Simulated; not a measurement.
# AlGaN2: exchanged sites, part 3 of 4

Aim: for AlGaN2, find the cost of antisite disorder.

DFT PBE, scalar-relativistic, plane waves, PAW.

## (8) More of the same log: Al and Ga exchanged on 1 pairs of sites drawn at random in a supercell of the crystal

Output, continued:

```text
basis re-selected at this cell: Δ(F+E_penalty+E_count) = +5.904e-5 eV, ΔP = +0.001 GPa vs the last step (what re-selecting the basis moved, of the pressure what is left beyond the Pulay correction that the steps carried, after the strain that the cell walked since its last selection, with what the two solves' SCF thresholds leave and, on support functions, any second-order correction that the steps lacked; it is no measure of the basis error at this ecutwfc). This SCF's stress stands 1.66e-1 GPa from its target on what of the cell is left free (relax.cell.stress_tol is 3.00e-1 GPa) and its largest allowed force component is 3.24e-2 eV/Å (relax.f_tol is 4.00e-2 eV/Å): within both
SCF converged after 4 iterations
Free energy (F): -20368.567537 eV
Harris-Foulkes:  -20368.567537 eV  (|F-HF|=2.21e-7)
Internal energy: -20368.567537 eV  (E = F + TS)
E sigma→0 (E₀):  -20368.567537 eV
Fermi energy:    9.525619 eV
--- Per-component energies (eV) ---
  E_band       = -21.820869
  E_kinetic    = 1618.586592
  E_local      = -10221.592536  (includes V_loc(G=0)·N_el)
  E_nonlocal   = 2118.415680
  E_hartree    = 4635.568082
  E_xc         = -920.007704
  E_vxc        = -965.137413  (∫ρ·V_xc dr)
  E_paw        = -10861.990664  (= ΣΔE_a)
  E_vpaw       = -1843.231034  (= ΣTr[D̂ρ^β])
  E_aug_tail   = 0.000438  (compensation charges beyond the density's cutoff)
  E_ewald      = -6737.547426
  E_smearing   = -0.000000  (= −TS)
  E_closure    = 0.000000  (closes the sum)
  Σ components = -20368.567537   (vs F -20368.567537, Δ=0.00e0)
--- Forces (eV/Å), atoms counted from 1 ---
  atom   1  Al    -0.01850594    -0.02731030     0.00359474
  atom   2  Al    -0.01420925     0.00173533    -0.00302722
  atom   3  Al     0.03196278    -0.00292530     0.02020750
  atom   4  Ga     0.00298646     0.00788251     0.00491534
  atom   5  Ga    -0.00708703     0.01287328    -0.02125860
  atom   6  Al     0.03164484    -0.00420202     0.01748270
  atom   7  Ga    -0.00627667    -0.00930418     0.01826096
  atom   8  Ga    -0.03236971     0.00538094     0.00360472
  atom   9  N     -0.02130156    -0.00858939     0.02359931
  atom  10  N      0.00618945     0.00757194     0.00331593
  atom  11  N      0.00130625     0.01136838    -0.01570500
  atom  12  N      0.00798111    -0.01025533    -0.02015300
  atom  13  N     -0.00010950     0.01824370    -0.00365755
  atom  14  N      0.01129301     0.00019701    -0.00341908
  atom  15  N      0.01286294     0.00773747    -0.01727683
  atom  16  N     -0.00634826    -0.01040813    -0.01049245
  max |Σ_I F_I| component: 1.89e-5 eV/Å
--- Stress (GPa, compression-positive) ---
        0.045580      -0.083495      -0.016049
       -0.083501      -0.131505       0.019890
       -0.016049       0.019863      -0.044820
  P = ⅓ Tr σ = -0.0436 GPa (-0.436 kbar)
--- Band table (eV; the first three rows and the last of 14) ---
  k-point 0: bands = ["-7.2536", "-6.4935", "-6.1145", "-6.0149", "-5.9970", "-5.9026", "-5.7153", "-5.5147", "-4.9903", "-4.9510", "-4.9459", "-4.9039", "-4.8545", "-4.8522", "-4.8258", "-4.8155", "-4.8144", "-4.7979", "-4.7462", "-4.7193", "-4.6873", "-4.2699", "-4.0999", "-3.8471", "-3.8351", "-3.7244", "-3.6518", "-3.2037", "1.6473", "1.8382", "1.9517", "2.2892", "2.5130", "2.5730", "3.6196", "4.4855", "5.8262", "6.1550", "6.3520", "6.4239", "6.4800", "6.5114", "6.5554", "6.6037", "6.6354", "6.7779", "7.2375", "7.2545", "7.3415", "8.1035", "8.1281", "8.1344", "10.9163", "12.7238", "12.7271", "12.9522", "13.2209", "13.3646", "13.6402", "13.9570", "14.8115", "15.8193", "16.0529", "17.0212", "17.0564", "17.5866", "18.0244", "18.2762"]
  k-point 1: bands = ["-6.9853", "-6.5261", "-6.2689", "-6.0147", "-5.9568", "-5.9031", "-5.7657", "-5.5358", "-4.9739", "-4.9330", "-4.9198", "-4.8974", "-4.8708", "-4.8421", "-4.8309", "-4.8135", "-4.8118", "-4.7963", "-4.7702", "-4.7340", "-4.7126", "-4.5972", "-4.1986", "-3.8657", "-3.8005", "-3.7182", "-3.6596", "-3.2034", "2.0486", "2.2650", "2.4497", "2.7288", "3.0034", "3.1848", "3.6328", "4.6042", "5.3697", "5.3927", "5.4324", "5.4350", "5.7248", "6.1305", "6.5907", "6.7174", "6.8153", "6.8197", "6.8771", "7.0188", "7.1553", "7.5002", "7.9232", "7.9763", "12.3007", "13.4983", "13.6966", "13.7886", "13.9785", "14.1670", "14.4079", "14.6780", "15.0920", "16.1636", "16.3587", "16.7931", "16.9959", "17.0069", "17.2810", "17.5145"]
  k-point 2: bands = ["-6.9146", "-6.4976", "-6.1643", "-6.0660", "-6.0130", "-5.9249", "-5.7356", "-5.5823", "-4.9626", "-4.9321", "-4.9244", "-4.8961", "-4.8723", "-4.8354", "-4.8222", "-4.8197", "-4.8117", "-4.7971", "-4.7583", "-4.7414", "-4.7211", "-4.4769", "-4.2167", "-4.1159", "-3.8882", "-3.8088", "-3.5991", "-3.2548", "2.2822", "2.3877", "2.6898", "2.8909", "3.1721", "3.4825", "3.6654", "4.7160", "4.9777", "5.2368", "5.3585", "5.7989", "5.8900", "6.1128", "6.2687", "6.4256", "6.4403", "6.7522", "6.9051", "7.0478", "7.1271", "7.1543", "7.8046", "7.8711", "12.5373", "12.9954", "13.5597", "13.8264", "14.1469", "14.5168", "14.6726", "14.9411", "15.4529", "15.6935", "16.2283", "16.5182", "16.7035", "17.2382", "17.3908", "17.5995"]
  k-point 13: bands = ["-6.7471", "-6.4767", "-6.2041", "-6.0893", "-6.0336", "-5.9106", "-5.8316", "-5.5539", "-4.9412", "-4.9334", "-4.9284", "-4.8906", "-4.8591", "-4.8518", "-4.8266", "-4.8089", "-4.7932", "-4.7923", "-4.7608", "-4.7407", "-4.7194", "-4.5213", "-4.2874", "-4.1872", "-4.0416", "-3.8963", "-3.4438", "-3.2815", "2.5678", "2.5990", "2.7808", "3.2323", "3.5040", "3.5890", "3.7220", "4.6420", "4.7841", "5.2045", "5.2582", "5.3689", "5.5222", "6.2337", "6.3570", "6.4041", "6.4482", "6.7451", "6.7493", "7.0285", "7.1091", "7.1595", "7.3145", "7.7014", "12.9251", "13.2249", "13.6956", "13.8396", "14.1665", "14.5136", "14.9030", "14.9386", "15.3361", "15.5766", "15.9470", "16.2860", "16.9379", "17.1782", "17.3265", "17.7637"]
--- Relaxed structure (3 steps of the walk, 3 accepted, 1 SCFs on fresh bases) ---
  F+E_penalty+E_count = -20368.56753731 eV   max|allowed force component| = 3.237e-2 eV/Å   (the final SCF, on the basis selected at the relaxed cell)
  cell:  # Å, volume = 179.2106 Å³
    - [-1.584916167304629, 2.748057536256103, -5.140800724704658]
    - [-1.583993772406914, 2.747037109264589, 5.139971147444893]
    - [6.342780100871727, 0.002863784973143448, 0.0005689570615312325]
  atoms:
    - { symbol: Al, position: [0.0021682733500388153, -0.0010958213769980485, 0.49936382218970915] }
    - { symbol: Al, position: [0.5031113702893126, 0.5002601317804005, 0.49927740906887025] }
    - { symbol: Al, position: [1.0047616007653164, 0.9992746403468753, 1.0008126420648846] }
    - { symbol: Ga, position: [0.503374600576914, 0.5015480786587984, 0.0018885398744767905] }
    - { symbol: Ga, position: [0.9222011299730668, 0.4152812056111052, 0.33509387973802934] }
    - { symbol: Al, position: [0.41920535700572514, 0.9178645096837093, 0.3340644788047273] }
    - { symbol: Ga, position: [0.9201099071979241, 0.41543516744751807, 0.8320835518860386] }
    - { symbol: Ga, position: [0.41928446620714366, 0.9148118001165981, 0.8322893391195914] }
    - { symbol: N, position: [0.1147772038421273, 0.2222655074306144, 0.3340667620722359] }
    - { symbol: N, position: [0.6102038364689178, 0.7346753439485382, 0.3417326014187162] }
    - { symbol: N, position: [0.10488905804488938, 0.21613592328168524, 0.8293795155122154] }
    - { symbol: N, position: [0.6165264183038176, 0.7279207164564662, 0.8294790674109178] }
    - { symbol: N, position: [0.19154500365297045, 0.8159514865744758, 0.4957530267170841] }
    - { symbol: N, position: [0.6821179717390069, 0.30680607729288634, 0.49577947964272434] }
    - { symbol: N, position: [0.1939550963762034, 0.815622832562695, 1.0070833439410307] }
    - { symbol: N, position: [0.6933265700066212, 0.31073411608463064, 1.0013633909387478] }
```

Run time: 21 s. Hardware: 4 threads of Intel Xeon at 2.70GHz, shared host; peak memory 0.69 GiB.

Relaxation path:

| step | energy from step 1 (eV/cell) | largest force component (eV/Å) | pressure (GPa) | volume (Å³) |
| --- | --- | --- | --- | --- |
| 1 | 0.0000 | 1.2849 | 0.41 | 179.27 |
| 2 | -0.2323 | 0.6234 | -0.01 | 179.33 |
| 3 | -0.3129 | 0.0324 | -0.04 | 179.21 |
| 4 | -0.3129 | 0.0324 | -0.04 | 179.21 |

Step 1 is the start. Step 4 repeats the geometry before on a plane-wave basis chosen anew for that cell, so the energy can jump there without any move; the table keeps such jumps.

| input's cell | before | after | change |
| --- | --- | --- | --- |
| a (Å) | 6.042 | 6.041 | -0.0 % |
| b (Å) | 6.042 | 6.039 | -0.1 % |
| c (Å) | 6.344 | 6.343 | -0.0 % |
| α (°) | 105.22 | 105.19 | -0.03° |
| β (°) | 105.22 | 105.20 | -0.02° |
| γ (°) | 116.67 | 116.65 | -0.02° |
| volume (Å³/atom) | 11.20 | 11.20 | -0.0 % |

Largest move: N16, 0.08 Å, apart from the change of the cell.

## (9) The final cell at tighter settings

Contents of input.yaml:

```yaml
crystal:
  lattice:
    - [-1.584916, 2.748058, -5.140801]
    - [-1.583994, 2.747037, 5.139971]
    - [6.34278, 0.002864, 0.000569]
  atoms:
    - { symbol: Al, position: [0.0021682734, 0.9989041786, 0.4993638222] }
    - { symbol: Al, position: [0.5031113703, 0.5002601318, 0.4992774091] }
    - { symbol: Al, position: [0.0047616008, 0.9992746403, 0.0008126421] }
    - { symbol: Ga, position: [0.5033746006, 0.5015480787, 0.0018885399] }
    - { symbol: Ga, position: [0.92220113, 0.4152812056, 0.3350938797] }
    - { symbol: Al, position: [0.419205357, 0.9178645097, 0.3340644788] }
    - { symbol: Ga, position: [0.9201099072, 0.4154351674, 0.8320835519] }
    - { symbol: Ga, position: [0.4192844662, 0.9148118001, 0.8322893391] }
    - { symbol: "N", position: [0.1147772038, 0.2222655074, 0.3340667621] }
    - { symbol: "N", position: [0.6102038365, 0.7346753439, 0.3417326014] }
    - { symbol: "N", position: [0.104889058, 0.2161359233, 0.8293795155] }
    - { symbol: "N", position: [0.6165264183, 0.7279207165, 0.8294790674] }
    - { symbol: "N", position: [0.1915450037, 0.8159514866, 0.4957530267] }
    - { symbol: "N", position: [0.6821179717, 0.3068060773, 0.4957794796] }
    - { symbol: "N", position: [0.1939550964, 0.8156228326, 0.0070833439] }
    - { symbol: "N", position: [0.69332657, 0.3107341161, 0.0013633909] }
basis:
  ecutwfc: 420
kpoints:
  mp_grid: { grid: [5, 5, 4] }
hamiltonian:
  xc: pbe
scf:
  occupations: { method: gaussian, width: 0.02 }
  n_extra_bands: 8
output:
  forces: true
  stress: true
  eigenvalues: true
  populations: true
  dos:
    method: { smearing: { sigma: 0.1, scheme: gaussian } }
    projected: true
    de: 0.02
```

Launch:

```
> dft run input.yaml --threads 4 --pin off --max-ram 9216MiB --backend cpu --events-out ev --progress --plain --runs-dir out
```

The log of the run (excerpt; [...] marks lines left out):

```text
Warning: RAYON_NUM_THREADS=4 ignored (pool sized by the plan → 4); use --threads N
scf.n_extra_bands = 8 over 52 filled bands (N_el = 104.0): the run solves 60 bands
[...]
[... 4 set-up lines as earlier in the session ...]
[...]
--- Löwdin populations: 16 sites ---
  site symbol       q [e]
     0     Al      1.8978
     1     Al      1.8978
     2     Al      1.8918
     3     Ga     12.2537
     4     Ga     12.2564
     5     Al      1.8941
     6     Ga     12.2482
     7     Ga     12.2489
     8      N      5.9459
     9      N      5.9430
    10      N      5.8776
    11      N      5.8773
    12      N      5.8788
    13      N      5.8788
    14      N      5.8772
    15      N      5.7397
  spilling = 0.003780 (of n_electrons = 104.000000)
```

Run time: 16 s. Hardware: 4 threads of Intel Xeon at 2.70GHz, shared host; peak memory 0.8 GiB.

By site:

```
atom  Löwdin electrons
 Al1              1.90
 Al2              1.90
 Al3              1.89
 Ga4             12.25
 Ga5             12.26
 Al6              1.89
 Ga7             12.25
 Ga8             12.25
  N9              5.95
 N10              5.94
 N11              5.88
 N12              5.88
 N13              5.88
 N14              5.88
 N15              5.88
 N16              5.74
```

The Löwdin counts miss 0.39 of the 104 electrons, which the atomic orbitals do not span, so they are no charges.

States per atom in windows of 1 eV from the Fermi level (dos.tsv, pdos.tsv; Gaussians of 0.1 eV), as far up as the solved bands hold all states:

```csv
from,to,total,N 2p,Ga 4p,Al 3p,Ga 4s,N 2s
-8,-7,0.171,0.094,0.013,0.012,0.042,0.004
-7,-6,0.453,0.265,0.031,0.028,0.065,0.021
-6,-5,0.328,0.205,0.030,0.026,0.017,0.022
-5,-4,0.404,0.278,0.040,0.036,0.012,0.014
-4,-3,0.623,0.478,0.054,0.050,0.010,0.010
-3,-2,0.819,0.692,0.054,0.040,0.005,0.005
-2,-1,0.202,0.183,0.009,0.003,0.000,0.000
-1,0,0.000,0.000,0.000,0.000,0.000,0.000
0,1,0.000,0.000,0.000,0.000,0.000,0.000
1,2,0.001,0.000,0.000,0.000,0.000,0.001
2,3,0.024,0.004,0.002,0.002,0.005,0.008
```

The projections are the largest ones alone and need not add up to the total; deeper states lie under the table's range.

In this step's main run the largest force is 0.04 eV/Å and the pressure 0.0 GPa.

Neighbours within 1.2 times the sum of the covalent radii, but none from a metal cation to another cation:

```
atom → neighbour  mean count  mean length (Å)  spread (Å)
          Al → N        4.00             1.91        0.01
          Ga → N        4.00             1.96        0.01
          N → Al        2.00             1.91        0.01
          N → Ga        2.00             1.96        0.01
```

Coordination numbers: Al 4-fold × 4; Ga 4-fold × 4; N 4-fold × 8.

Angles between such bonds (mean ± spread): 109 ± 2° at Al, 109 ± 1° at Ga, 109 ± 2° at N.

- energy over the crystal (meV/atom): -2.4
- energy an exchange (eV): -0.04
- volume over the crystal's (ratio): 1.000
- gap on the mesh (eV): 2.78
- mean shift from the ideal sites (Å): 0.04

## (10) Next cell: Al and Ga exchanged on 2 pairs of sites drawn at random in a supercell of the crystal

In a supercell of the relaxed crystal with 16 atoms, 2 Al and as many Ga trade places (50 % of the Al sites); all atoms are shaken by 0.02 Å.

The cell holds 4 Al, 4 Ga, 8 N: a = 6.042 Å, b = 6.042 Å, c = 6.344 Å, α = 105.22°, β = 105.22°, γ = 116.67°.

## (11) Relaxation without symmetry, coarse mesh

A cheap relaxation: coarse mesh, no symmetry, loose thresholds.

Contents of input.yaml:

```yaml
crystal:
  lattice:
    - [-1.5861060108, 2.747216197, -5.1427996613]
    - [-1.5861060108, 2.747216197, 5.1427996613]
    - [6.3444240434, -1.0e-10, 0.0]
  atoms:
    - { symbol: Al, position: [0.0018328494, 0.0012895328, 0.5020790146] }
    - { symbol: Ga, position: [0.5006196766, 0.502046452, 0.5058528024] }
    - { symbol: Al, position: [0.0079690532, 0.9995653553, 0.0033448839] }
    - { symbol: Ga, position: [0.4953467181, 0.4923787037, 0.9920484839] }
    - { symbol: Ga, position: [0.9185611486, 0.4172110595, 0.3304416756] }
    - { symbol: Al, position: [0.4214134435, 0.9219401587, 0.3373613946] }
    - { symbol: Al, position: [0.924225988, 0.4103617603, 0.8395561466] }
    - { symbol: Ga, position: [0.4245001383, 0.9277327861, 0.8404805084] }
    - { symbol: "N", position: [0.1039421571, 0.2200436725, 0.3364734322] }
    - { symbol: "N", position: [0.6125946973, 0.7261712397, 0.3382190922] }
    - { symbol: "N", position: [0.113154409, 0.2220175814, 0.8351235518] }
    - { symbol: "N", position: [0.6139979233, 0.7242474127, 0.8344357853] }
    - { symbol: "N", position: [0.1875925245, 0.811866003, 0.5000224495] }
    - { symbol: "N", position: [0.6818274724, 0.3053872162, 0.4973870119] }
    - { symbol: "N", position: [0.1872692266, 0.8135535947, 0.0024383435] }
    - { symbol: "N", position: [0.6864663965, 0.3076383816, 0.0022036407] }
  symmetry: { detect: false }
basis:
  ecutwfc: 420
kpoints:
  mp_grid: { grid: [3, 3, 3], shift: [0.0, 0.0, 0.0] }
hamiltonian:
  xc: pbe
scf:
  occupations: { method: gaussian, width: 0.1 }
  lower_state_search: "off"
output:
  forces: true
  stress: true
  eigenvalues: true
relax:
  adjacent_minimum: "off"
  f_tol: 0.04
  max_steps: 50
  cell: { stress_tol: 0.3 }
```

Launch:

```
> dft run input.yaml --threads 4 --pin off --max-ram 9216MiB --backend cpu --events-out ev --progress --plain --runs-dir out
```

The log of the run (excerpt; [...] marks lines left out):

```text
Warning: RAYON_NUM_THREADS=4 ignored (pool sized by the plan → 4); use --threads N
[...]
[... 5 set-up lines as earlier in the session ...]
[...]
Crystal: 16 atoms, lattice volume = 179.273 Å³
[...]
relax step   4: F+E_penalty+E_count = -20368.57880412 eV  Δ(F+E_penalty+E_count) = -1.708e-3 eV  max|allowed force component| = 7.386e-3 eV/Å  Δτ_max = 0.0046 Å  P = -0.042 GPa  Ω = 179.187 Å³  energy of the carried Pulay correction = +2.661e-4 eV  (5 SCF iters, dr2 threshold 4.19e-7 eV, accepted)
[...]
SCF iter   3: F=—  HF=-20368.578777 eV  |F-HF|=—  |Δ(HF+E_count)|=   1.26e-5  Δρ=1.51e-5  dr2=2.06e-8  ethr=6.65e-11  ⟨swp⟩=2.1  Hψ=1659  notcnv=0
```

(Continued in part 4 of 4.)
